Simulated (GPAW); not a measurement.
The system is MnSi.

```
Mn Si
1.0
     4.54800    0.00000    0.00000
     0.00000    4.54800    0.00000
     0.00000    0.00000    4.54800
Mn Si
4 4
Direct
  0.86200 0.63800 0.36200
  0.63800 0.36200 0.86200
  0.36200 0.86200 0.63800
  0.13800 0.13800 0.13800
  0.15400 0.34600 0.65400
  0.34600 0.65400 0.15400
  0.65400 0.15400 0.34600
  0.84600 0.84600 0.84600
```

- Program: GPAW 26.7.0
- Task: relaxation of cell and atoms
- Functional: PBEsol
- Potentials or basis: PAW data sets generated in the run's folder for this functional
- Cutoff: 600 eV
- Basis: pw
- k mesh: 4 × 4 × 4
- Occupations: fermi-dirac, width 0.05 eV
- Spin: collinear spin, ferromagnetic start
- Starting moments: [4.0, 4.0, 4.0, 4.0, 0.0, 0.0, 0.0, 0.0] μB

At the start: pressure -8.9 GPa; volume 11.76 Å³/atom.

Problem. How do energy, volume and symmetry change on relaxing?

Solution. Over 7 steps the energy falls by 14.0 meV/atom and the volume is 11.28 Å³/atom (-4.1 %); space group P2_13 (No. 198, to 0.05 Å); moment 3.84 μB per cell.

The path:
```tsv
step	energy change (eV)	largest force (eV/Å)	pressure (GPa)	volume (Å³)
1	0.0000	0.2374	-8.91	94.07
2	-0.0210	0.1776	-8.15	93.74
3	-0.0969	0.2799	-1.45	91.09
4	-0.1013	0.2212	-1.47	91.05
5	-0.1119	0.0387	-0.24	90.36
6	-0.1120	0.0312	-0.06	90.29
7	-0.1120	0.0132	0.06	90.24
```

Final structure:
```
CELL_PARAMETERS angstrom
4.48543 0.00000 0.00000
0.00000 4.48543 0.00000
0.00000 0.00000 4.48543
ATOMIC_POSITIONS crystal
Mn 0.86285 0.63715 0.36285
Mn 0.63715 0.36285 0.86285
Mn 0.36285 0.86285 0.63715
Mn 0.13715 0.13715 0.13715
Si 0.15483 0.34517 0.65483
Si 0.34517 0.65483 0.15483
Si 0.65483 0.15483 0.34517
Si 0.84517 0.84517 0.84517
```

Caveat: each step starts from the last one's moments, so a moment once lost doesn't come back; the real-space grid changes only in steps as the cell moves; the moment fell far below its start of 4 μB, so a state of higher moment may lie lower in energy.

The PBEsol cell relaxation behind this (8 atoms in its input) took 14 min of wall time on one thread of Arm Neoverse V2. The host was shared with other jobs.
